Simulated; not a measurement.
**H2Br+ (singlet): wave-function methods side by side at distance Br1–H2 = 4.816 Å, 6-31G**

How much of the correlation energy of H2Br+ (singlet) does each wave-function method recover here?

Computed with an electronic-structure code, Gaussian basis. Level: 6-31G, core rule «outside noble gas», up to 14 orbitals frozen.

To be run: UHF; CCSD(T) on RHF; CCSD(T) on UHF; BCCD(T) on RHF; CISD; CCSDT(Q) on RHF; CCSDT(Q) on UHF; CCSDTQ on RHF; CASSCF and MRCISD+Q, 2 electrons in 2 orbitals; CASSCF and NEVPT2, 2 electrons in 2 orbitals; CASSCF and MRCISD+Q, 8 electrons in 6 orbitals; CASSCF and NEVPT2, 8 electrons in 6 orbitals; Full CI.

24 further runs of the same task are left out: 21 that didn't finish, 3 set aside as unsound or not needed. Runs told in other sessions of the task aren't counted.

### 1 The geometry

The geometry derives from a PBE0/def2-TZVP stationary point (not a proven minimum). One bond is set to the value named and the two fragments are kept rigid. No spin-orbit coupling is included. The filled d shell of Br may be among the frozen orbitals whatever the setting's name suggests.

3 atoms, charge 1, spin multiplicity 1.

Atoms are counted from 1 here; the program's logs count them from 0.

Bond lengths: Br1–H3 1.447 Å.

In the tables R marks a restricted determinant and U an unrestricted one; 'pair' is the active space of 2 electrons in 2 orbitals; 'valence' is the active space of 8 electrons in 6 orbitals; energies count from the table's Hartree-Fock row.

### 2 UHF

File in.yaml:

```yaml
crystal:
  periodic: [false, false, false]
  atoms:
    - {symbol: Br, position_ang: [0.000000, -0.053268, 0.029953]}
    - {symbol: H, position_ang: [0.000000, 3.275660, -3.450291]}
    - {symbol: H, position_ang: [0.000000, 0.947107, 1.075800]}
basis:
  gaussian: {orbitals: 6-31G}
total_charge: 1
magnetization: {spin_polarized: true, initial_magnetization: 0}
hamiltonian: {xc: hf}
output: {orbitals: {seedname: orbitals}}
```

Started as:

```console
> dft run in.yaml --threads 1 --pin off --events-out ev --progress --plain --max-ram 2393MiB
```

What it wrote:

```text
Functional definition: HF
  name "HF"
  cite "Fock, Z. Phys. 61, 126 (1930) doi:10.1007/BF01340294"
  parent pbe
  exchange = exact_x
  correlation = 0
323 factors; integrals over basis functions are off by at most 8.0e-4 eV
mean field evaluation 1: about -70003.1312 eV, gradient 1.7e1 eV
mean field evaluation 2: about -70003.1356 eV, gradient 1.7e1 eV
mean field evaluation 4: about -70004.4093 eV, gradient 6.6e0 eV
mean field evaluation 8: about -70004.7251 eV, gradient 2.7e-1 eV
mean field evaluation 16: about -70004.9145 eV, gradient 2.9e-3 eV
mean field evaluation 32: about -70007.3737 eV, gradient 3.8e-1 eV
mean field evaluation 64: about -70007.3740 eV, gradient 3.1e-3 eV
mean field evaluation 96: about -70007.3386 eV, gradient 2.9e0 eV
mean field evaluation 128: about -70004.7244 eV, gradient 1.5e-2 eV
mean field -70007.37464757 eV, -2572.7235655952 hartree, gradient 2.2e-6 eV, S^2 1.003364; 5 other end points of the search recorded, 0 dependent functions left out
reference -70007.37464757 eV, -2572.7235655952 hartree; 18, 18 occupied and 15, 15 virtual orbitals, 323 factors
Total energy: -70007.37464757 eV, -2572.7235655952 hartree
```

Wall time 0.66 s (1 thread of AMD EPYC 9B14, shared host).

From the report: ⟨S²⟩ of the determinant 1.003 (pure singlet: 0.00). The determinant of HF (⟨S²⟩ 1.00) is far from a pure spin state, so its energy mixes those of several spin states; that is harmless only where they are near-degenerate.

The unrestricted solution breaks the spin symmetry, so the restricted determinant is unstable here.

### 3 CCSD(T) on RHF

in.yaml, as its differences from that of step 2:

```diff
@@ -9,4 +9,3 @@
 total_charge: 1
-magnetization: {spin_polarized: true, initial_magnetization: 0}
-hamiltonian: {xc: hf}
-output: {orbitals: {seedname: orbitals}}
+magnetization: {spin_polarized: false}
+correlation: {method: ccsd_t, electrons: outside_noble_gas}
```

The command is unchanged.

What it wrote, shortened:

```text
Functional definition: HF
  name "HF"
  cite "Fock, Z. Phys. 61, 126 (1930) doi:10.1007/BF01340294"
  parent pbe
[...]
323 factors; integrals over basis functions are off by at most 8.0e-4 eV
[...]
mean field -70004.91452148 eV, -2572.6331576291 hartree, gradient 1.5e-6 eV, S^2 0.000000; 6 other end points of the search recorded, 0 dependent functions left out; unrestricted orbitals would lower it
determinant -70004.91452148 eV, -2572.6331576291 hartree, with singles and doubles -70005.90049308 eV, -2572.6693914169 hartree
determinant -70004.72443556 eV, -2572.6261721003 hartree, with singles and doubles -70006.26362082 eV, -2572.6827361153 hartree
determinant -70004.91452148 eV, -2572.6331576291 hartree, with singles and doubles -70008.49235408 eV, -2572.7646405521 hartree
determinant -70004.72443556 eV, -2572.6261721003 hartree, with singles and doubles -70006.26703910 eV, -2572.6828617349 hartree
[...]
determinant -69989.28147187 eV, -2572.0586536522 hartree, with no singles and doubles
[...]
unrestricted determinant -70007.37464757 eV, -2572.7235655952 hartree, S^2 1.0034
14 core orbitals not correlated: weight in the atoms' cores, before any rotation towards them, 1.000 or more for the frozen orbitals, at most 0.000 for the correlated occupied ones
reference -70004.91452148 eV, -2572.6331576291 hartree; 4, 4 occupied and 15, 15 virtual orbitals, 323 factors
second order -1.94004425 eV of doubles, -0.00000000 eV of singles
cycle   1  -1.55459282 eV  change    3.3e-2 eV  update   2.9e-1
[...]
cycle  48  -3.57782231 eV  change   -9.1e-7 eV  update   5.9e-7
perturbative correction -10.28316120 eV, -0.3778992038 hartree
WARN: the results are in doubt because among natural orbitals full CI differs from the method by +5.407 eV
Total energy: -70018.77550499 eV, -2573.1425393777 hartree
In doubt: among natural orbitals full CI differs from the method by +5.407 eV
```

It took 1.6 s on 1 thread of AMD EPYC 9B14, shared host.

From the report: correlation -13.8610 eV; T1 0.457; largest double amplitude 2.54. Mind the lines of doubt at the end of the log.

### 4 CCSD(T) on UHF

in.yaml, as its differences from that of step 3:

```diff
@@ -9,3 +9,3 @@
 total_charge: 1
-magnetization: {spin_polarized: false}
+magnetization: {spin_polarized: true, initial_magnetization: 0}
 correlation: {method: ccsd_t, electrons: outside_noble_gas}
```

Launched as before.

What it wrote, shortened:

```text
Functional definition: HF
  name "HF"
  cite "Fock, Z. Phys. 61, 126 (1930) doi:10.1007/BF01340294"
  parent pbe
[...]
323 factors; integrals over basis functions are off by at most 8.0e-4 eV
[...]
mean field -70007.37464757 eV, -2572.7235655952 hartree, gradient 3.5e-10 eV, S^2 1.003364; 13 other end points of the search recorded, 0 dependent functions left out
determinant -70007.37464757 eV, -2572.7235655952 hartree, with singles and doubles -70008.59688853 eV, -2572.7684821222 hartree
determinant -70007.37395651 eV, -2572.7235401994 hartree, with singles and doubles -70008.59608350 eV, -2572.7684525379 hartree
determinant -70004.86355863 eV, -2572.6312847787 hartree, with singles and doubles -70006.46413579 eV, -2572.6901049044 hartree
determinant -70004.81580741 eV, -2572.6295299540 hartree, with singles and doubles -70004.81580741 eV, -2572.6295299540 hartree
[...]
determinant -70004.86355863 eV, -2572.6312847787 hartree, with singles and doubles -70006.02312744 eV, -2572.6738981467 hartree
determinant -70007.37464757 eV, -2572.7235655952 hartree, with singles and doubles -70008.61532083 eV, -2572.7691594968 hartree
determinant -70007.37395651 eV, -2572.7235401994 hartree, with singles and doubles -70008.61445571 eV, -2572.7691277043 hartree
determinant -70004.72443556 eV, -2572.6261721003 hartree, with singles and doubles -70006.26703951 eV, -2572.6828617501 hartree
14 core orbitals not correlated: weight in the atoms' cores, before any rotation towards them, 1.000 or more for the frozen orbitals, at most 0.000 for the correlated occupied ones
reference -70007.37464757 eV, -2572.7235655952 hartree; 4, 4 occupied and 15, 15 virtual orbitals, 323 factors
second order -0.97211466 eV of doubles, -0.00000000 eV of singles
cycle   1  -1.24067258 eV  change    6.9e-7 eV  update   2.9e-6
perturbative correction -0.01011736 eV, -0.0003718063 hartree
Total energy: -70008.62543751 eV, -2572.7695312778 hartree
```

Wall time 2.2 s (1 thread of AMD EPYC 9B14, shared host).

From the report: ⟨S²⟩ of the determinant 1.003 (pure singlet: 0.00); correlation -1.2508 eV; T1 0.007; largest double amplitude 0.10. The determinant of CCSD(T) (⟨S²⟩ 1.00) is far from a pure spin state, so its energy mixes those of several spin states; high orders of coupled cluster remove much of that, low ones don't.

### 5 BCCD(T) on RHF

in.yaml, as its differences from that of step 4:

```diff
@@ -9,3 +9,3 @@
 total_charge: 1
-magnetization: {spin_polarized: true, initial_magnetization: 0}
-correlation: {method: ccsd_t, electrons: outside_noble_gas}
+magnetization: {spin_polarized: false}
+correlation: {method: bccd_t, electrons: outside_noble_gas}
```

Same command.

What it wrote, shortened:

```text
Functional definition: HF
  name "HF"
  cite "Fock, Z. Phys. 61, 126 (1930) doi:10.1007/BF01340294"
  parent pbe
[...]
323 factors; integrals over basis functions are off by at most 8.0e-4 eV
[...]
mean field -70004.91452148 eV, -2572.6331576291 hartree, gradient 1.5e-6 eV, S^2 0.000000; 6 other end points of the search recorded, 0 dependent functions left out; unrestricted orbitals would lower it
determinant -70004.91452148 eV, -2572.6331576291 hartree, with singles and doubles -70005.90049308 eV, -2572.6693914169 hartree
determinant -70004.72443556 eV, -2572.6261721003 hartree, with singles and doubles -70006.26362082 eV, -2572.6827361153 hartree
determinant -70004.91452148 eV, -2572.6331576291 hartree, with singles and doubles -70008.49235408 eV, -2572.7646405521 hartree
determinant -70004.72443556 eV, -2572.6261721003 hartree, with singles and doubles -70006.26703910 eV, -2572.6828617349 hartree
[...]
determinant -69989.28147187 eV, -2572.0586536522 hartree, with no singles and doubles
[...]
unrestricted determinant -70007.37464757 eV, -2572.7235655952 hartree, S^2 1.0034
14 core orbitals not correlated: weight in the atoms' cores, before any rotation towards them, 1.000 or more for the frozen orbitals, at most 0.000 for the correlated occupied ones
reference -70004.91452148 eV, -2572.6331576291 hartree; 4, 4 occupied and 15, 15 virtual orbitals, 323 factors
second order -1.94004425 eV of doubles, -0.00000000 eV of singles
cycle   1  44.93863987 eV  change     4.9e1 eV  update    4.3e0
[...]
cycle  33  -3.60630933 eV  change   -6.8e-6 eV  update   4.0e-7
perturbative correction -0.18068409 eV, -0.0066400180 hartree
WARN: these amplitudes may be one of several solutions (largest doubles amplitude 0.91, level shift 9.83 eV)
Total energy: -70008.70151490 eV, -2572.7723270705 hartree
```

Run time: 1.7 s. Hardware: 1 thread of AMD EPYC 9B14, shared host.

From the report: correlation -3.7870 eV; largest double amplitude 0.91. The report flags that the cluster equations may have other roots.

### 6 CISD

in.yaml, as its differences from that of step 5:

```diff
@@ -9,3 +9,2 @@
 total_charge: 1
-magnetization: {spin_polarized: false}
-correlation: {method: bccd_t, electrons: outside_noble_gas}
+correlation: {active_space: {ras: {orbitals: [4, 0, 15], electrons: 8, max_holes: 2, max_particles: 2}, fixed_orbitals: true}}
```

Same command.

What it wrote:

```text
Functional definition: HF
  name "HF"
  cite "Fock, Z. Phys. 61, 126 (1930) doi:10.1007/BF01340294"
  parent pbe
  exchange = exact_x
  correlation = 0
323 factors; integrals over basis functions are off by at most 8.0e-4 eV
mean field evaluation 1: about -70003.1312 eV, gradient 2.3e1 eV
mean field evaluation 2: about -70003.1356 eV, gradient 2.3e1 eV
mean field evaluation 4: about -70004.4093 eV, gradient 9.3e0 eV
mean field evaluation 8: about -70004.7251 eV, gradient 3.8e-1 eV
mean field evaluation 16: about -70004.9145 eV, gradient 2.5e-4 eV
mean field evaluation 32: about -70004.8921 eV, gradient 4.4e-1 eV
mean field -70004.91452148 eV, -2572.6331576291 hartree, gradient 1.5e-6 eV, S^2 0.000000; 2 other end points of the search recorded, 0 dependent functions left out
reference -70004.91452148 eV, -2572.6331576291 hartree; 18, 18 occupied and 15, 15 virtual orbitals, 323 factors
state -70007.71225240 eV, -2572.7359723441 hartree
Total energy: -70007.71225240 eV, -2572.7359723441 hartree
```

It took 0.42 s on 1 thread of AMD EPYC 9B14, shared host.

From the report: 2,671 determinants.

### 7 CCSDT(Q) on RHF

in.yaml, as its differences from that of step 6:

```diff
@@ -9,2 +9,3 @@
 total_charge: 1
-correlation: {active_space: {ras: {orbitals: [4, 0, 15], electrons: 8, max_holes: 2, max_particles: 2}, fixed_orbitals: true}}
+magnetization: {spin_polarized: false}
+correlation: {method: ccsdt_q, electrons: outside_noble_gas}
```

Same command.

What it wrote, shortened:

```text
Functional definition: HF
  name "HF"
  cite "Fock, Z. Phys. 61, 126 (1930) doi:10.1007/BF01340294"
  parent pbe
[...]
496 factors; integrals over basis functions are off by at most 5.4e-8 eV
[...]
mean field -70004.91462454 eV, -2572.6331614164 hartree, gradient 3.3e-6 eV, S^2 0.000000; 7 other end points of the search recorded, 0 dependent functions left out; unrestricted orbitals would lower it
determinant -70004.91462454 eV, -2572.6331614164 hartree, with singles and doubles -70005.90054542 eV, -2572.6693933404 hartree
determinant -70004.72454577 eV, -2572.6261761507 hartree, with singles and doubles -70006.26387064 eV, -2572.6827452960 hartree
determinant -70004.91462454 eV, -2572.6331614164 hartree, with singles and doubles -70008.49253837 eV, -2572.7646473245 hartree
determinant -70004.72454577 eV, -2572.6261761507 hartree, with singles and doubles -70006.26729084 eV, -2572.6828709861 hartree
[...]
determinant -69989.28172709 eV, -2572.0586630314 hartree, with no singles and doubles
[...]
unrestricted determinant -70007.37475963 eV, -2572.7235697135 hartree, S^2 1.0034
14 core orbitals not correlated: weight in the atoms' cores, before any rotation towards them, 1.000 or more for the frozen orbitals, at most 0.000 for the correlated occupied ones
reference -70004.91462454 eV, -2572.6331614164 hartree; 4, 4 occupied and 15, 15 virtual orbitals, 496 factors
second order -1.94014422 eV of doubles, -0.00000000 eV of singles
cycle   1  -1.55469625 eV  change    3.3e-2 eV  update   2.9e-1
[...]
cycle  51  -3.71077435 eV  change    5.9e-8 eV  update   2.8e-7
perturbative correction 0.25685695 eV, 0.0094393187 hartree
WARN: the results are in doubt because among natural orbitals full CI differs from the method by -0.129 eV
Total energy: -70008.36854194 eV, -2572.7600905397 hartree
In doubt: among natural orbitals full CI differs from the method by -0.129 eV
```

Run time: 2.6 s. Hardware: 1 thread of AMD EPYC 9B14, shared host.

From the report: correlation -3.4539 eV; T1 0.472; largest double amplitude 2.70. The program marks this result as in doubt; its last lines say why.

### 8 CCSDT(Q) on UHF

in.yaml, as its differences from that of step 7:

```diff
@@ -9,3 +9,3 @@
 total_charge: 1
-magnetization: {spin_polarized: false}
+magnetization: {spin_polarized: true, initial_magnetization: 0}
 correlation: {method: ccsdt_q, electrons: outside_noble_gas}
```

The command is unchanged.

What it wrote:

```text
Functional definition: HF
  name "HF"
  cite "Fock, Z. Phys. 61, 126 (1930) doi:10.1007/BF01340294"
  parent pbe
  exchange = exact_x
  correlation = 0
496 factors; integrals over basis functions are off by at most 5.4e-8 eV
mean field evaluation 1: about -70003.1308 eV, gradient 1.7e1 eV
mean field evaluation 2: about -70003.1365 eV, gradient 1.7e1 eV
mean field evaluation 4: about -70004.4094 eV, gradient 6.6e0 eV
mean field evaluation 8: about -70004.7250 eV, gradient 2.6e-1 eV
mean field evaluation 16: about -70004.9146 eV, gradient 3.0e-3 eV
mean field evaluation 32: about -70004.7903 eV, gradient 6.0e-1 eV
mean field evaluation 64: about -70007.3748 eV, gradient 2.4e-6 eV
mean field evaluation 96: about -70007.3741 eV, gradient 1.8e-3 eV
mean field evaluation 128: about -70007.3634 eV, gradient 8.4e-1 eV
mean field evaluation 160: about -70007.3748 eV, gradient 3.5e-4 eV
mean field evaluation 192: about -70007.3748 eV, gradient 7.0e-4 eV
mean field evaluation 224: about -70007.3672 eV, gradient 1.0e0 eV
mean field evaluation 256: about -70003.5267 eV, gradient 2.7e-2 eV
mean field evaluation 288: about -70003.5237 eV, gradient 1.5e0 eV
mean field evaluation 320: about -70007.3698 eV, gradient 2.6e-1 eV
mean field evaluation 352: about -70004.8367 eV, gradient 8.4e-1 eV
mean field evaluation 384: about -70004.8637 eV, gradient 1.5e-4 eV
mean field -70007.37475963 eV, -2572.7235697135 hartree, gradient 1.9e-6 eV, S^2 1.003363; 13 other end points of the search recorded, 0 dependent functions left out
determinant -70007.37475963 eV, -2572.7235697135 hartree, with singles and doubles -70008.59707134 eV, -2572.7684888403 hartree
determinant -70007.37407423 eV, -2572.7235445256 hartree, with singles and doubles -70008.59627267 eV, -2572.7684594896 hartree
determinant -70004.86367034 eV, -2572.6312888841 hartree, with singles and doubles -70006.46440196 eV, -2572.6901146860 hartree
determinant -70004.81591063 eV, -2572.6295337473 hartree, with singles and doubles -70004.81591063 eV, -2572.6295337473 hartree
determinant -70004.72454577 eV, -2572.6261761507 hartree, with singles and doubles -70006.26259598 eV, -2572.6826984531 hartree
determinant -70007.37475963 eV, -2572.7235697135 hartree, with singles and doubles -70008.61554950 eV, -2572.7691679001 hartree
determinant -70007.37407423 eV, -2572.7235445256 hartree, with singles and doubles -70008.61468614 eV, -2572.7691361724 hartree
determinant -70004.86367034 eV, -2572.6312888841 hartree, with singles and doubles -70006.02344085 eV, -2572.6739096644 hartree
determinant -70007.37475963 eV, -2572.7235697135 hartree, with singles and doubles -70008.61550231 eV, -2572.7691661658 hartree
determinant -70007.37407423 eV, -2572.7235445256 hartree, with singles and doubles -70008.61464200 eV, -2572.7691345501 hartree
determinant -70004.72454577 eV, -2572.6261761507 hartree, with singles and doubles -70006.26729103 eV, -2572.6828709929 hartree
14 core orbitals not correlated: weight in the atoms' cores, before any rotation towards them, 1.000 or more for the frozen orbitals, at most 0.000 for the correlated occupied ones
reference -70007.37475963 eV, -2572.7235697135 hartree; 4, 4 occupied and 15, 15 virtual orbitals, 496 factors
second order -0.97218260 eV of doubles, -0.00000000 eV of singles
cycle   1  -1.15260813 eV  change   -1.8e-1 eV  update   3.5e-2
cycle   2  -1.24773257 eV  change   -9.5e-2 eV  update   1.4e-2
cycle   3  -1.25132842 eV  change   -3.6e-3 eV  update   3.6e-3
cycle   4  -1.25204626 eV  change   -7.2e-4 eV  update   1.8e-3
cycle   5  -1.25272227 eV  change   -6.8e-4 eV  update   7.8e-4
cycle   6  -1.25267542 eV  change    4.7e-5 eV  update   1.6e-4
cycle   7  -1.25273086 eV  change   -5.5e-5 eV  update   5.5e-5
cycle   8  -1.25272499 eV  change    5.9e-6 eV  update   2.7e-5
cycle   9  -1.25271782 eV  change    7.2e-6 eV  update   2.4e-5
cycle  10  -1.25271894 eV  change   -1.1e-6 eV  update   2.3e-5
cycle  11  -1.25271966 eV  change   -7.2e-7 eV  update   2.3e-5
cycle  12  -1.25271926 eV  change    4.0e-7 eV  update   2.3e-5
cycle  13  -1.25271797 eV  change    1.3e-6 eV  update   2.3e-5
cycle  14  -1.25272146 eV  change   -3.5e-6 eV  update   2.3e-5
cycle  15  -1.25272895 eV  change   -7.5e-6 eV  update   2.3e-5
cycle  16  -1.25273222 eV  change   -3.3e-6 eV  update   2.1e-5
cycle  17  -1.25273500 eV  change   -2.8e-6 eV  update   2.0e-5
cycle  18  -1.25275658 eV  change   -2.2e-5 eV  update   1.8e-5
cycle  19  -1.25277960 eV  change   -2.3e-5 eV  update   1.0e-5
cycle  20  -1.25278048 eV  change   -8.9e-7 eV  update   3.8e-6
cycle  21  -1.25278001 eV  change    4.7e-7 eV  update   1.9e-6
cycle  22  -1.25277997 eV  change    4.4e-8 eV  update   9.4e-7
perturbative correction 0.00003764 eV, 0.0000013833 hartree
Total energy: -70008.62750196 eV, -2572.7696071448 hartree
```

Run time: 4.4 s. Hardware: 1 thread of AMD EPYC 9B14, shared host.

From the report: ⟨S²⟩ of the determinant 1.003 (pure singlet: 0.00); correlation -1.2527 eV; T1 0.007; largest double amplitude 0.10. The determinant of CCSDT(Q) (⟨S²⟩ 1.00) is far from a pure spin state, so its energy mixes those of several spin states; high orders of coupled cluster remove much of that, low ones don't.

### 9 CCSDTQ on RHF

in.yaml, as its differences from that of step 8:

```diff
@@ -9,3 +9,3 @@
 total_charge: 1
-magnetization: {spin_polarized: true, initial_magnetization: 0}
-correlation: {method: ccsdt_q, electrons: outside_noble_gas}
+magnetization: {spin_polarized: false}
+correlation: {method: ccsdtq, electrons: outside_noble_gas}
```

Launched as before.

What it wrote, shortened:

```text
Functional definition: HF
  name "HF"
  cite "Fock, Z. Phys. 61, 126 (1930) doi:10.1007/BF01340294"
  parent pbe
[...]
496 factors; integrals over basis functions are off by at most 5.4e-8 eV
[...]
mean field -70004.91462454 eV, -2572.6331614164 hartree, gradient 3.3e-6 eV, S^2 0.000000; 7 other end points of the search recorded, 0 dependent functions left out; unrestricted orbitals would lower it
determinant -70004.91462454 eV, -2572.6331614164 hartree, with singles and doubles -70005.90054542 eV, -2572.6693933404 hartree
determinant -70004.72454577 eV, -2572.6261761507 hartree, with singles and doubles -70006.26387064 eV, -2572.6827452960 hartree
determinant -70004.91462454 eV, -2572.6331614164 hartree, with singles and doubles -70008.49253837 eV, -2572.7646473245 hartree
determinant -70004.72454577 eV, -2572.6261761507 hartree, with singles and doubles -70006.26729084 eV, -2572.6828709861 hartree
[...]
determinant -69989.28172709 eV, -2572.0586630314 hartree, with no singles and doubles
[...]
unrestricted determinant -70007.37475963 eV, -2572.7235697135 hartree, S^2 1.0034
14 core orbitals not correlated: weight in the atoms' cores, before any rotation towards them, 1.000 or more for the frozen orbitals, at most 0.000 for the correlated occupied ones
reference -70004.91462454 eV, -2572.6331614164 hartree; 4, 4 occupied and 15, 15 virtual orbitals, 496 factors
second order -1.94014422 eV of doubles, -0.00000000 eV of singles
cycle   1  -1.55469607 eV  change    3.3e-2 eV  update   2.9e-1
[...]
cycle  55  -3.71130968 eV  change    1.8e-8 eV  update   6.2e-8
WARN: these amplitudes may be one of several solutions (largest doubles amplitude 2.70, level shift 6.95 eV)
Total energy: -70008.62593422 eV, -2572.7695495316 hartree
```

It took 20 s on 1 thread of AMD EPYC 9B14, shared host.

From the report: correlation -3.7113 eV; T1 0.471; largest double amplitude 2.70. The report flags that the cluster equations may have other roots.

[end of part 1 of 2]
